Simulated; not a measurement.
# NbPdSe4: a closer look at a trial structure, part 4 of 4

This session takes a relaxed cell of NbPdSe4 and sets out to compute bands, density of states and charges, tighten the relaxation, test it by its phonons and repeat the electronic structure at other levels of theory.

DFT PBE, scalar-relativistic, plane waves, PAW. Earlier steps stand in the parts before.

## Step 6: Level of theory: PBEsol

input.yaml

```yaml
crystal:
  lattice:
    - [3.6073508435, 0.0, 0.0]
    - [-1.8036754218, 3.1240574708, 0.0]
    - [0.0, 0.0, 13.2347616077]
  atoms:
    - { symbol: Nb, position: [0.0, 0.0, 0.5] }
    - { symbol: Pd, position: [0.0, 0.0, 0.0] }
    - { symbol: Se, position: [0.3333333333, 0.6666666667, 0.8951822866] }
    - { symbol: Se, position: [0.3333333333, 0.6666666667, 0.3778641094] }
    - { symbol: Se, position: [0.6666666667, 0.3333333333, 0.6221358906] }
    - { symbol: Se, position: [0.6666666667, 0.3333333333, 0.1048177134] }
basis:
  ecutwfc: 420
kpoints:
  mp_grid: { grid: [12, 12, 4] }
  band_path:
    path:
      - [[0.0, 0.0, 0.0], [0.5, 0.0, 0.0], [0.33333333, 0.33333333, 0.0], [0.0, 0.0, 0.0], [0.0, 0.0, 0.5], [0.5, 0.0, 0.5], [0.33333333, 0.33333333, 0.5], [0.0, 0.0, 0.5]]
      - [[0.5, 0.0, 0.5], [0.5, 0.0, 0.0]]
      - [[0.33333333, 0.33333333, 0.5], [0.33333333, 0.33333333, 0.0]]
    npoints: 14
hamiltonian:
  xc: pbesol
scf:
  occupations: { method: gaussian, width: 0.1 }
  n_extra_bands: 15
output:
  forces: true
  stress: true
  eigenvalues: true
  populations: true
  dos: { projected: true, de: 0.02, nscf_kmesh: { grid: [15, 15, 5] } }
  bader: true
  write_density: true
  write_potential: true
  elf: true
  volumetric_format: npy
```

Started as:

```sh
$ dft run input.yaml --threads 1 --pin off --max-ram 2560MiB --backend cpu --events-out ev --progress --plain --runs-dir out
```

What it wrote:

```text
Warning: RAYON_NUM_THREADS=1 ignored (pool sized by the plan → 1); use --threads N
scf.n_extra_bands = 15 over 48 filled bands (N_el = 95.0): the run solves 63 bands
Engine: dft, x86_64-unknown-linux-gnu
Pseudopotentials: kind: paw
Pseudopotential: Nb, paw, valence charge 13, recommended cutoff 420 eV (normal), Nb.paw
Pseudopotential: Pd, paw, valence charge 18, recommended cutoff 420 eV (normal), Pd.paw
Pseudopotential: Se, paw, valence charge 16, recommended cutoff 420 eV (normal), Se.paw
Functional definition: PBEsol
  exchange = pbesol_x
  correlation = pbesol_c
Crystal: 6 atoms, lattice volume = 149.150 Å³
Basis set: ecut = 420 eV, 2889 PW (Γ), exchange–correlation on 50×50×180 points (8 copies of the dense FFT grid, shifted against one another)
Bands: 63, of which v1, the nominal top of the filled ones, is band 48 counted from 1 (47 counted from 0)
Symmetry: 12 space group operations
Space group: P-3m1 (ITA 164), of the structure as read, at distance tolerance 5.3e-5 Å
k-points: 69 of 576
Non-local potential: Nb, projectors of the file, l = 0: 3, l = 1: 2, l = 2: 2, l = 3: 1
Non-local potential: Pd, projectors of the file, l = 0: 2, l = 1: 2, l = 2: 2, l = 3: 1
Non-local potential: Se, projectors of the file, l = 0: 2, l = 1: 2, l = 2: 3, l = 3: 1
PAW form: soft (Blöchl's): semilocal exchange-correlation on the pseudo side does not see the compensation charge
PAW frozen core: Nb, regenerated for the run's functional, and the local potential with it (the file was generated under x = pbe(κ = 0.804, μ = 0.2195149727645171), c = pbe(β = 0.06672455060314922))
PAW frozen core: Pd, regenerated for the run's functional, and the local potential with it (the file was generated under x = pbe(κ = 0.804, μ = 0.2195149727645171), c = pbe(β = 0.06672455060314922))
PAW frozen core: Se, regenerated for the run's functional, and the local potential with it (the file was generated under x = pbe(κ = 0.804, μ = 0.2195149727645171), c = pbe(β = 0.06672455060314922))
PAW one-centre angular grid: Nb, 590 points (default); XC on 64 Gauss nodes
PAW one-centre angular grid: Pd, 590 points (default); XC on 64 Gauss nodes
PAW one-centre angular grid: Se, 590 points (default); XC on 64 Gauss nodes
Initial density: superposition of atomic densities (neutral atoms: chi_scale 0, normalization atom), corrected by the library's trained network
Initial wavefunctions: pseudopotential atomic-orbital guess
Functional: x = pbesol(κ = 0.804, μ = 0.12345679012345678), c = pbesol(β = 0.046)
SCF iter   1: F=—  HF=-33102.035770 eV  |F-HF|=—  |Δ(HF+E_count)|=         —  Δρ=5.80e-3  dr2=6.50e-2  ethr=1.77e-3  ⟨swp⟩=5.4  Hψ=16110  notcnv=0  defer=235
preconditioner: auto → LDOS  [metal: Δε(μ)=0.006 eV  Ē_g=10.322 eV  σ=0.100 eV  W_gap=0.03  n_scr=52 (ndim 8)  ℏωp=19.0 eV  f_vac=0.168  D(μ)=1.85/eV (n_scr^D=6)  β→1.0]
SCF iter   2: F=—  HF=-33102.146165 eV  |F-HF|=—  |Δ(HF+E_count)|=   1.10e-1  Δρ=1.84e-2  dr2=8.02e-1  ethr=6.84e-5  ⟨swp⟩=2.3  Hψ=8642  notcnv=0  defer=598
SCF iter   3: F=—  HF=-33102.027893 eV  |F-HF|=—  |Δ(HF+E_count)|=   1.18e-1  Δρ=1.08e-3  dr2=6.81e-3  ethr=6.84e-5  ⟨swp⟩=2.2  Hψ=7352  notcnv=0  defer=596
SCF iter   4: F=—  HF=-33102.026475 eV  |F-HF|=—  |Δ(HF+E_count)|=   1.42e-3  Δρ=6.10e-4  dr2=7.75e-4  ethr=7.16e-6  ⟨swp⟩=2.7  Hψ=8139  notcnv=0  defer=256
SCF iter   5: F=—  HF=-33102.026310 eV  |F-HF|=—  |Δ(HF+E_count)|=   1.65e-4  Δρ=1.29e-4  dr2=1.10e-4  ethr=8.16e-7  ⟨swp⟩=2.0  Hψ=5749  notcnv=0  defer=256
SCF iter   6: F=—  HF=-33102.026287 eV  |F-HF|=—  |Δ(HF+E_count)|=   2.21e-5  Δρ=4.25e-5  dr2=3.15e-6  ethr=1.15e-7  ⟨swp⟩=2.0  Hψ=4738  notcnv=0  defer=256
SCF iter   7: F=—  HF=-33102.026297 eV  |F-HF|=—  |Δ(HF+E_count)|=   9.60e-6  Δρ=9.45e-6  dr2=1.23e-7  ethr=3.32e-9  ⟨swp⟩=2.0  Hψ=5045  notcnv=0  defer=256
SCF iter   8: F=-33102.026297 eV  HF=-33102.026297 eV  |F-HF|=1.29e-8  |Δ(HF+E_count)|=   2.29e-8  Δρ=1.92e-6  dr2=1.74e-8  ethr=1.05e-10  ⟨swp⟩=14.4  Hψ=29883  notcnv=0
SCF 1 converged in 8 iterations: F = -33102.026297 eV  dr2 = 1.74e-8
NSCF: frozen V_eff on 129 k-points
NSCF: frozen V_eff on 119 k-points
SCF converged after 8 iterations
Free energy (F): -33102.026297 eV
Harris-Foulkes:  -33102.026297 eV  (|F-HF|=1.29e-8)
Internal energy: -33102.016911 eV  (E = F + TS)
E sigma→0 (E₀):  -33102.021604 eV
Entropy (-TS):   -0.009386 eV (-1.564 meV/atom)
Fermi energy:    9.027851 eV
--- Per-component energies (eV) ---
  E_band       = -2043.047031
  E_kinetic    = 1374.244468
  E_local      = -16083.165269  (includes V_loc(G=0)·N_el)
  E_nonlocal   = -2030.266600
  E_hartree    = 7537.924620
  E_xc         = -752.746772
  E_vxc        = -812.396968  (∫ρ·V_xc dr)
  E_paw        = -14173.727518  (= ΣΔE_a)
  E_vpaw       = 432.694136  (= ΣTr[D̂ρ^β])
  E_aug_tail   = -0.002152  (compensation charges beyond the density's cutoff)
  E_ewald      = -8978.802722
  E_core_change = 4.525035  (= ΣΔE_core)
  E_smearing   = -0.009386  (= −TS)
  E_closure    = -0.000000  (closes the sum)
  Σ components = -33102.026297   (vs F -33102.026297, Δ=0.00e0)
--- Forces (eV/Å), atoms counted from 1 ---
  atom   1  Nb     0.00000000     0.00000000     0.00000000
  atom   2  Pd    -0.00000000     0.00000000     0.00000000
  atom   3  Se    -0.00000000     0.00000000     0.39683327
  atom   4  Se    -0.00000000     0.00000000     0.27459425
  atom   5  Se     0.00000000    -0.00000000    -0.27459425
  atom   6  Se     0.00000000    -0.00000000    -0.39683327
  max |Σ_I F_I| component: 5.55e-17 eV/Å
--- Stress (GPa, compression-positive) ---
       -3.694653       0.000000       0.000000
        0.000000      -3.694653      -0.000000
        0.000000      -0.000000      -3.048182
  P = ⅓ Tr σ = -3.4792 GPa (-34.792 kbar)
--- Band table (eV; the first three rows and the last of 69) ---
  k-point 0: bands = ["-76.5266", "-46.6783", "-42.2724", "-42.2436", "-42.2436", "-38.9853", "-38.9853", "-38.9830", "-38.9830", "-38.9783", "-38.9783", "-38.9759", "-38.9759", "-38.9741", "-38.9735", "-38.6190", "-38.6190", "-38.6187", "-38.6187", "-38.6038", "-38.6038", "-38.6036", "-38.6036", "-38.5945", "-38.5943", "-22.7162", "-22.7162", "-22.6962", "-5.3737", "-4.8312", "-4.0688", "-3.8915", "3.2334", "3.6700", "3.6700", "4.0298", "5.3807", "5.3807", "5.9196", "5.9196", "6.6061", "6.8711", "8.1969", "8.7731", "8.7731", "8.8622", "8.8622", "8.9259", "8.9259", "9.4036", "10.8858", "10.8858", "12.5777", "12.5777", "13.4388", "14.1870", "14.3338", "15.3054", "16.4828", "17.4184", "17.4184", "18.1481", "18.1481"]
  k-point 1: bands = ["-76.5266", "-46.6783", "-42.2724", "-42.2436", "-42.2436", "-38.9853", "-38.9853", "-38.9830", "-38.9830", "-38.9783", "-38.9783", "-38.9759", "-38.9759", "-38.9741", "-38.9735", "-38.6190", "-38.6190", "-38.6187", "-38.6187", "-38.6038", "-38.6038", "-38.6036", "-38.6036", "-38.5945", "-38.5943", "-22.7162", "-22.7162", "-22.6962", "-5.3725", "-4.8360", "-4.0457", "-3.9113", "3.2678", "3.6700", "3.6700", "3.9711", "5.3807", "5.3807", "5.9196", "5.9196", "6.5664", "7.0798", "7.9801", "8.7773", "8.7773", "8.8576", "8.8576", "8.9260", "8.9260", "9.4621", "10.8868", "10.8868", "12.5767", "12.5767", "13.6261", "14.2149", "14.3010", "14.8954", "16.8897", "17.4212", "17.4212", "18.1474", "18.1474"]
  k-point 2: bands = ["-76.5266", "-46.6783", "-42.2724", "-42.2436", "-42.2436", "-38.9853", "-38.9853", "-38.9830", "-38.9830", "-38.9783", "-38.9783", "-38.9759", "-38.9759", "-38.9741", "-38.9735", "-38.6190", "-38.6190", "-38.6187", "-38.6187", "-38.6038", "-38.6038", "-38.6036", "-38.6036", "-38.5945", "-38.5943", "-22.7162", "-22.7162", "-22.6962", "-5.3714", "-4.8408", "-4.0115", "-3.9423", "3.3078", "3.6700", "3.6700", "3.9076", "5.3807", "5.3807", "5.9195", "5.9195", "6.5462", "7.4748", "7.5666", "8.7821", "8.7821", "8.8524", "8.8524", "8.9260", "8.9260", "9.5107", "10.8878", "10.8878", "12.5757", "12.5757", "13.9816", "14.2045", "14.3067", "14.3951", "17.4240", "17.4240", "17.4784", "17.6677", "18.1467"]
  k-point 68: bands = ["-76.5259", "-46.6649", "-42.2720", "-42.2527", "-42.2527", "-38.9847", "-38.9840", "-38.9840", "-38.9824", "-38.9784", "-38.9767", "-38.9767", "-38.9762", "-38.9731", "-38.9731", "-38.6184", "-38.6180", "-38.6180", "-38.6174", "-38.6041", "-38.6041", "-38.6038", "-38.6034", "-38.5937", "-38.5937", "-22.8334", "-22.8334", "-22.6527", "-3.8007", "-3.8007", "-3.5172", "-3.5172", "3.6018", "3.6018", "3.9198", "4.6220", "4.6220", "4.7152", "4.8734", "4.8734", "5.8589", "6.0218", "6.0229", "6.0229", "6.2055", "7.1447", "7.1447", "9.5327", "9.5327", "9.9142", "10.3103", "10.3103", "12.3365", "12.3365", "14.8253", "15.2096", "16.3754", "16.3754", "16.6453", "16.6453", "17.6871", "18.2611", "18.9414"]
--- Löwdin populations: 6 sites ---
  site symbol       q [e]
     0     Nb     12.5898
     1     Pd     16.9157
     2     Se     16.4092
     3     Se     16.1329
     4     Se     16.1329
     5     Se     16.4092
  spilling = 0.004319 (of n_electrons = 95.000000)
--- Bader charges: 6 sites ---
  site symbol  charge [e]  shift [e]
     0     Nb      1.4709     0.0011
     1     Pd      0.2155     0.0104
     2     Se     -0.1027     0.0052
     3     Se     -0.7401     0.0006
     4     Se     -0.7408     0.0006
     5     Se     -0.1027     0.0052
  estimated error of the sums over rays = 1.0e-3 e
```

Run time: 2.8 min. Hardware: 1 thread of AMD EPYC 7R43 (Zen 3), shared host; peak memory 1 GiB.

Site by site:

| atom | Löwdin electrons | Bader charge (e) | Bader volume (Å³) |
| --- | --- | --- | --- |
| Nb1 | 12.59 | +1.47 | 14.6 |
| Pd2 | 16.92 | +0.22 | 15.6 |
| Se3 | 16.41 | -0.10 | 28.2 |
| Se4 | 16.13 | -0.74 | 31.2 |
| Se5 | 16.13 | -0.74 | 31.2 |
| Se6 | 16.41 | -0.10 | 28.2 |

The Löwdin counts miss 0.41 of the 95 electrons, which the atomic orbitals do not span, so they are no charges.

bands.tsv at the labelled points (eV, zero at the Fermi level; the bands nearest the Fermi level):

```tsv
point	band 45	band 46	band 47	band 48	band 49	band 50	band 51	band 52
Γ	-0.26	-0.17	-0.17	-0.10	-0.10	0.38	1.86	1.86
M	-2.01	-1.88	-1.41	-0.83	1.14	1.32	1.50	1.89
K	-2.76	-1.89	-1.89	0.56	0.56	0.89	1.21	1.21
Γ	-0.26	-0.17	-0.17	-0.10	-0.10	0.38	1.86	1.86
A	-0.25	-0.17	-0.17	-0.10	-0.10	0.48	1.86	1.86
L	-2.18	-2.00	-1.41	-0.80	1.18	1.32	1.51	1.88
H	-2.82	-1.88	-1.88	0.51	0.51	0.89	1.28	1.28
A	-0.25	-0.17	-0.17	-0.10	-0.10	0.48	1.86	1.86
L	-2.18	-2.00	-1.41	-0.80	1.18	1.32	1.51	1.88
M	-2.01	-1.88	-1.41	-0.83	1.14	1.32	1.50	1.89
H	-2.82	-1.88	-1.88	0.51	0.51	0.89	1.28	1.28
K	-2.76	-1.89	-1.89	0.56	0.56	0.89	1.21	1.21
```

Counts of states by energy window (eV from the Fermi level), total and by projection:

| from | to | total | Nb 4d | Pd 4d | Se 4p |
| --- | --- | --- | --- | --- | --- |
| -6 | -5 | 4.91 | 0.14 | 2.45 | 2.15 |
| -5 | -4 | 6.85 | 0.72 | 2.04 | 3.63 |
| -4 | -3 | 6.03 | 1.25 | 1.81 | 2.76 |
| -3 | -2 | 5.76 | 0.55 | 1.53 | 3.43 |
| -2 | -1 | 4.79 | 0.35 | 0.64 | 3.65 |
| -1 | 0 | 2.38 | 0.77 | 0.11 | 1.42 |
| 0 | 1 | 3.90 | 1.24 | 0.54 | 1.95 |
| 1 | 2 | 5.07 | 2.39 | 0.45 | 2.06 |
| 2 | 3 | 1.17 | 0.61 | 0.00 | 0.43 |
| 3 | 4 | 2.64 | 1.27 | 0.00 | 1.04 |
| 4 | 5 | 0.49 | 0.09 | 0.00 | 0.08 |
| 5 | 6 | 2.59 | 0.05 | 0.01 | 0.17 |

Below -6 eV lie 64 or so more states.

Density in a lattice plane of the grid's cell (edges 3.61 and 13.23 Å, at 0.000 of the third edge), which holds Nb and Pd.

Ten even steps from '0' (0.01 e/Å³) to '9' (13.88 e/Å³):
```
300000
000000
000000
000000
000000
000000
000000
000000
100000
320002
100000
000000
000000
000000
000000
000000
000000
000000
300000
940004
```
Columns run along the first of these edges and rows up along the second, over one cell in 6 and 20 even steps from the bottom left corner. Atoms in the plane (fractional): Nb at (0.00, 0.50), Pd at (0.00, 0.00).

ELF in the same plane.

Values, 12 rows by 6 columns:
```
0.27 0.22 0.55 0.63 0.55 0.22
0.03 0.10 0.50 0.68 0.50 0.10
0.00 0.01 0.02 0.03 0.02 0.01
0.07 0.18 0.60 0.72 0.60 0.18
0.15 0.19 0.59 0.68 0.59 0.19
0.11 0.76 0.13 0.27 0.13 0.76
0.15 0.19 0.59 0.68 0.59 0.19
0.07 0.18 0.60 0.72 0.60 0.18
0.00 0.01 0.02 0.03 0.02 0.01
0.03 0.10 0.50 0.68 0.50 0.10
0.27 0.22 0.55 0.63 0.55 0.22
0.22 0.55 0.19 0.15 0.19 0.55
```
Columns run along the first of these edges and rows up along the second, over one cell in 6 and 12 even steps from the bottom left corner. Atoms in the plane (fractional): Nb at (0.00, 0.50), Pd at (0.00, 0.00).

Both are smooth fields of the valence electrons: close to the nuclei they are not physical.

Outside the cores ELF peaks at 0.87 beside Se, off the lines to its neighbours, 0.9 Å from Se; 0.80 in the shell around Se, 0.8 Å from Se.

## Step 7: The levels side by side

| level | gap (eV) | pressure (GPa) | CPU time | against the first |
| --- | --- | --- | --- | --- |
| PBE | 0.00 | 0.0 | 2.1 min | × 1 |
| PBEsol | 0.00 | -3.5 | 2.8 min | × 1.4 |

All at the geometry relaxed with the first.

## Step 8: What came out

What follows sums up all 4 parts.

| quantity | value |
| --- | --- |
| gap | none (metal) |
| states at the Fermi level | 2.64 per eV per cell |
| Bader charges | Nb +1.51, Pd +0.25, Se -0.76 to -0.12 e |
| gap (PBEsol) | none (metal) |
| states at the Fermi level (PBEsol) | 2.62 per eV per cell |
| Bader charges (PBEsol) | Nb +1.47, Pd +0.22, Se -0.74 to -0.10 e |

In words: Bands cross the Fermi level: a metal at this level of theory. Of the projected weight within 0.25 eV of the Fermi level, the largest part is Nb 4d (64 %) and Se 4p (30 %). Bader charges reach 1.5 e, so charge transfer in this metal is strong. All levels find a metal. At this fixed cell PBEsol gives -3.5 GPa, so it would relax to a smaller volume. The final runs have no spin polarisation, so no magnetic state was tried and one may lie lower. Layers here are held mostly by dispersion, which this level lacks, so their spacing and the stiffness across them are unreliable there.
